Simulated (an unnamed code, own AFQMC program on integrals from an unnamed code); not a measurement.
# GaSiH₂ (quartet): quantum Monte Carlo beside coupled cluster at scale of all distances = 0.877, cc-pVDZ, part 2 of 2

unnamed code, Gaussian basis, and an in-house AFQMC program on its integrals; all values are calculated; cc-pVDZ, frozen cores. Earlier steps stand in the parts before.

## 9. CCSDT(Q) on UHF

File in.yaml:

```yaml
crystal:
  periodic: [false, false, false]
  atoms:
    - {symbol: Si, position_ang: [0.000000, 0.000000, 1.524593]}
    - {symbol: Ga, position_ang: [0.000000, 0.000000, -0.580385]}
    - {symbol: H, position_ang: [0.000000, -1.239335, -1.167142]}
    - {symbol: H, position_ang: [0.000000, 1.239335, -1.167142]}
basis:
  gaussian: {orbitals: cc-pVDZ}
magnetization: {spin_polarized: true, initial_magnetization: 3}
correlation: {method: ccsdt_q, electrons: outside_noble_gas}
```

The run is started by

```
$ dft run in.yaml --threads 1 --pin off --events-out ev --progress --plain --max-ram 1382MiB
```

The log of the run (excerpt; [...] marks lines left out):

```text
Functional definition: HF
  name "HF"
  cite "Fock, Z. Phys. 61, 126 (1930) doi:10.1007/BF01340294"
  parent pbe
[...]
1077 factors; integrals over basis functions are off by at most 1.9e-7 eV
[...]
mean field -60223.42032753 eV, -2213.1698761365 hartree, gradient 2.7e-6 eV, S^2 3.752114; 1 other end points of the search recorded, 0 dependent functions left out
determinant -60223.42032753 eV, -2213.1698761365 hartree, with singles and doubles -60227.37908800 eV, -2213.3153579004 hartree
determinant -60220.34126988 eV, -2213.0567228547 hartree, with singles and doubles -60224.36662121 eV, -2213.2046517876 hartree
19 core orbitals not correlated: weight in the atoms' cores, before any rotation towards them, 0.996 or more for the frozen orbitals, at most 0.002 for the correlated occupied ones
reference -60223.42032753 eV, -2213.1698761365 hartree; 6, 3 occupied and 30, 33 virtual orbitals, 1077 factors
second order -3.09894153 eV of doubles, -0.00000000 eV of singles
cycle   1  -3.70614587 eV  change   -6.1e-1 eV  update   7.2e-2
[...]
cycle  15  -4.08966749 eV  change    6.9e-7 eV  update   2.9e-7
perturbative correction -0.00508189 eV, -0.0001867559 hartree
Total energy: -60227.51507691 eV, -2213.3203554006 hartree
```

Run time: 15 s. Hardware: 1 thread of Intel Xeon Platinum 8259CL at 2.50GHz (Skylake/Cascade Lake), shared host.

From the report: ⟨S²⟩ of the determinant 3.752 (pure quartet: 3.75); correlation -4.0947 eV; T1 0.030; largest double amplitude 0.07.

## 10. Phaseless AFQMC, CISD trial on UHF

It reads the integrals that the CCSD(T) run on this determinant wrote.

The run is started by

```
$ afqmc ham --method phaseless --trial cisd --walkers 60 --populations 1 --least-time 40 --time-step 0.005 --steps-per-block 50 --equilibration-blocks 28 --max-blocks 300 --target-error 0.00036 --factor-cut 1e-05 --start spin_pure --seed 8561 --release-times 0.24,0.51,0.99,1.62,2.4 --release-step 0.03 --release-every 4 --taylor-order 6
```

The log of the run:

```text
orbitals 36  electrons 6 3  factors 295 of 593
reference energy -2213.16986775 Eh
CCSD correlation -0.14548528 Eh in 11 cycles, weight of the determinant in the CISD state 0.8897
energy of the start -2213.315325 Eh
 block  time / (1/Eh)  mean weight  energy / Eh
     1     0.250  1.0001  -2213.313802
     2     0.500  1.0002  -2213.314120
     3     0.750  0.9999  -2213.315203
     4     1.000  0.9986  -2213.315947
     5     1.250  0.9992  -2213.316361
     6     1.500  0.9998  -2213.317705
     7     1.750  1.0008  -2213.317835
     8     2.000  0.9971  -2213.318348
     9     2.250  1.0012  -2213.316855
    10     2.500  0.9996  -2213.318700
    13     3.250  1.0000  -2213.319583
    19     4.750  1.0006  -2213.319833
    25     6.250  0.9993  -2213.318506
    31     7.750  0.9997  -2213.319251
    37     9.250  1.0021  -2213.316616
    43    10.750  0.9970  -2213.318262
    49    12.250  0.9995  -2213.317520
    55    13.750  1.0004  -2213.320651
    61    15.250  1.0006  -2213.319729
    67    16.750  0.9997  -2213.325374
    73    18.250  1.0001  -2213.322650
    79    19.750  0.9999  -2213.323575
    85    21.250  1.0009  -2213.324090
    91    22.750  1.0007  -2213.321750
    97    24.250  1.0005  -2213.324264
   103    25.750  1.0002  -2213.321042
   109    27.250  0.9990  -2213.320078
   115    28.750  1.0000  -2213.318891
   121    30.250  1.0001  -2213.318274
   127    31.750  1.0011  -2213.319115
   133    33.250  0.9980  -2213.321991
   139    34.750  0.9979  -2213.319412
   145    36.250  1.0000  -2213.322182
   151    37.750  1.0004  -2213.318029
   157    39.250  0.9991  -2213.319098
   163    40.750  1.0009  -2213.321859
   169    42.250  1.0007  -2213.319375
   175    43.750  0.9984  -2213.319170
   181    45.250  1.0011  -2213.317993
   187    46.750  0.9989  -2213.318678
   193    48.250  1.0008  -2213.318297
   199    49.750  0.9994  -2213.317630
   205    51.250  1.0010  -2213.318293
   211    52.750  1.0005  -2213.319282
   217    54.250  1.0000  -2213.321278
   223    55.750  1.0004  -2213.318722
   229    57.250  1.0009  -2213.319643
   235    58.750  1.0009  -2213.318995
   241    60.250  0.9990  -2213.319994
   247    61.750  1.0001  -2213.321129
   253    63.250  1.0007  -2213.320459
   259    64.750  1.0003  -2213.321940
   265    66.250  1.0008  -2213.318515
   271    67.750  0.9995  -2213.320938
   277    69.250  1.0012  -2213.323177
blocks merged  error / Eh  count
     1  0.000154  250
     2  0.000205  125
     4  0.000261  62
     8  0.000351  31
    16  0.000457  15
released: time / (1/Eh)  energy / Eh  error  mean overlap
  0.24  -2213.320131  0.000281  1.0100
  0.51  -2213.320306  0.000200  1.0033
  0.99  -2213.320138  0.000172  1.0183
  1.62  -2213.320011  0.000183  1.0260
  2.40  -2213.320421  0.000253  1.0170
energy -2213.320334 +/- 0.000351 Eh
```

Energy -60227.5145 ± 0.0095 eV. The run doesn't count as converged. Caveats: constraint bias not in the error; error not settled. The error still grows with block length (0.0071 to 0.0124 eV), so the bar may be too small.

## 11. Phaseless AFQMC, single-determinant trial on UHF

It reads the integrals that the CCSD(T) run on this determinant wrote.

The run is started by

```
$ afqmc ham --method phaseless --trial hf --walkers 120 --populations 1 --least-time 40 --time-step 0.005 --steps-per-block 20 --equilibration-blocks 112 --max-blocks 600 --target-error 0.00108 --factor-cut 1e-05 --start spin_pure --seed 217 --taylor-order 6
```

The log of the run:

```text
orbitals 36  electrons 6 3  factors 295 of 593
reference energy -2213.16986775 Eh
CCSD correlation -0.14548528 Eh in 11 cycles, weight of the determinant in the CISD state 0.8897
energy of the start -2213.169888 Eh
 block  time / (1/Eh)  mean weight  energy / Eh
     1     0.100  1.0015  -2213.190158
     2     0.200  1.0008  -2213.208512
     3     0.300  1.0007  -2213.220917
     4     0.400  1.0018  -2213.232640
     5     0.500  1.0007  -2213.242468
     6     0.600  1.0011  -2213.254598
     7     0.700  0.9996  -2213.263130
     8     0.800  1.0000  -2213.268930
     9     0.900  0.9997  -2213.275081
    10     1.000  1.0018  -2213.279881
    18     1.800  1.0016  -2213.318005
    35     3.500  1.0009  -2213.305294
    52     5.200  1.0016  -2213.320820
    69     6.900  1.0001  -2213.307590
    86     8.600  1.0001  -2213.305560
   103    10.300  0.9997  -2213.326777
   120    12.000  1.0006  -2213.329457
   137    13.700  1.0006  -2213.331802
   154    15.400  1.0008  -2213.308100
   171    17.100  1.0001  -2213.310332
   188    18.800  1.0002  -2213.312313
   205    20.500  1.0001  -2213.326014
   222    22.200  1.0003  -2213.326977
   239    23.900  1.0004  -2213.328663
   256    25.600  1.0011  -2213.319125
   273    27.300  0.9994  -2213.322509
   290    29.000  0.9991  -2213.337875
   307    30.700  1.0022  -2213.330720
   324    32.400  1.0002  -2213.312910
   341    34.100  0.9998  -2213.306326
   358    35.800  1.0020  -2213.313703
   375    37.500  0.9996  -2213.340963
   392    39.200  0.9995  -2213.322685
   409    40.900  0.9997  -2213.316135
   426    42.600  1.0005  -2213.298345
   443    44.300  0.9996  -2213.316527
   460    46.000  0.9992  -2213.319854
   477    47.700  1.0002  -2213.298496
   494    49.400  1.0009  -2213.330160
   511    51.100  1.0000  -2213.303964
   528    52.800  0.9987  -2213.309572
   545    54.500  1.0003  -2213.309854
   562    56.200  1.0004  -2213.338568
   579    57.900  0.9999  -2213.319609
   596    59.600  0.9996  -2213.307597
   613    61.300  0.9991  -2213.312683
   630    63.000  0.9987  -2213.320435
   647    64.700  0.9997  -2213.324785
   664    66.400  0.9992  -2213.340317
   681    68.100  1.0002  -2213.317457
   698    69.800  0.9999  -2213.334597
blocks merged  error / Eh  count
     1  0.000456  600
     2  0.000624  300
     4  0.000831  150
     8  0.001101  75
    16  0.001404  37
    32  0.001587  18
    64  0.001801  9
energy -2213.320320 +/- 0.001587 Eh
```

Energy -60227.5141 ± 0.0432 eV. Caveats: constraint bias not in the error.

## 12. Free-projection AFQMC, CISD trial on UHF

It reads the integrals that the CCSD(T) run on this determinant wrote.

The run is started by

```
$ afqmc ham --method free --trial cisd --walkers 60 --time-step 0.03 --max-blocks 80 --target-error 0.00036 --factor-cut 1e-05 --seed 6812 --times 0,0.3,0.6,1.2,1.8,2.4,3.6,4.8,6 --taylor-order 8
```

The log of the run:

```text
orbitals 36  electrons 6 3  factors 295 of 593
reference energy -2213.16986775 Eh
CCSD correlation -0.14548528 Eh in 11 cycles, weight of the determinant in the CISD state 0.8897
repeat  energy at the last time / Eh  error
    10  -2213.321821  0.000783
    20  -2213.320902  0.000580
    30  -2213.321047  0.000466
    40  -2213.321285  0.000555
    50  -2213.321193  0.000468
    60  -2213.321116  0.000411
    70  -2213.321248  0.000376
    80  -2213.321225  0.000354
time / (1/Eh)  energy / Eh  error  mean overlap
  0.00  -2213.315354  0.000064  1.1238
  0.30  -2213.317232  0.000076  1.1311
  0.60  -2213.318357  0.000098  1.1375
  1.20  -2213.319470  0.000115  1.1350
  1.80  -2213.320067  0.000152  1.1205
  2.40  -2213.320463  0.000164  1.1036
  3.60  -2213.320498  0.000194  1.1085
  4.80  -2213.320984  0.000281  1.0956
  6.00  -2213.321225  0.000354  1.0376
energy -2213.321225 +/- 0.000354 Eh
```

Hardware: 1 thread of Intel Xeon Platinum 8259CL at 2.50GHz (Skylake/Cascade Lake), shared host.

Energy -60227.5387 ± 0.0096 eV. Caveats: remainder of the start not in the error.

## 13. AFQMC on the ladder

On the UHF determinant, counted from CCSD(T) (a yardstick, not exact):

| level | energy (eV) | from CCSD(T) (meV) | statistical error (meV) |
| --- | --- | --- | --- |
| HF | -60223.4201 | +4062.0 |  |
| MP2 | -60226.5190 | +963.1 |  |
| CCSD | -60227.3790 | +103.2 |  |
| CCSD(T) | -60227.4821 | 0.0 |  |
| Phaseless AFQMC, single-determinant trial, step 0.005, 120 walkers | -60227.5141 | -32.0 | 43.2 |
| Free-projection AFQMC, CISD trial, step 0.03, 60 walkers | -60227.5387 | -56.6 | 9.6 |

The functionals' totals stand on their own zeros and serve differences with other points: PBE -60270.378 eV; r2SCAN -60281.556 eV; PBE0 -60272.351 eV; B3LYP -60284.305 eV; wB97M-V -60278.815 eV; B2PLYP -60267.448 eV.

## 14. Results

The summary covers parts 1 to 2.

```
                                                     quantity             value
Phaseless AFQMC, single-determinant trial on UHF from CCSD(T)  -32.0 ± 43.2 meV
        Free-projection AFQMC, CISD trial on UHF from CCSD(T)   -56.6 ± 9.6 meV
```

Free projection has no constraint; at the last time it gives -56.6 ± 9.6 meV, and from a start that isn't spin pure other spins can mix in. Error bars are statistical and leave out the constraint, the time step and what remains of the start.
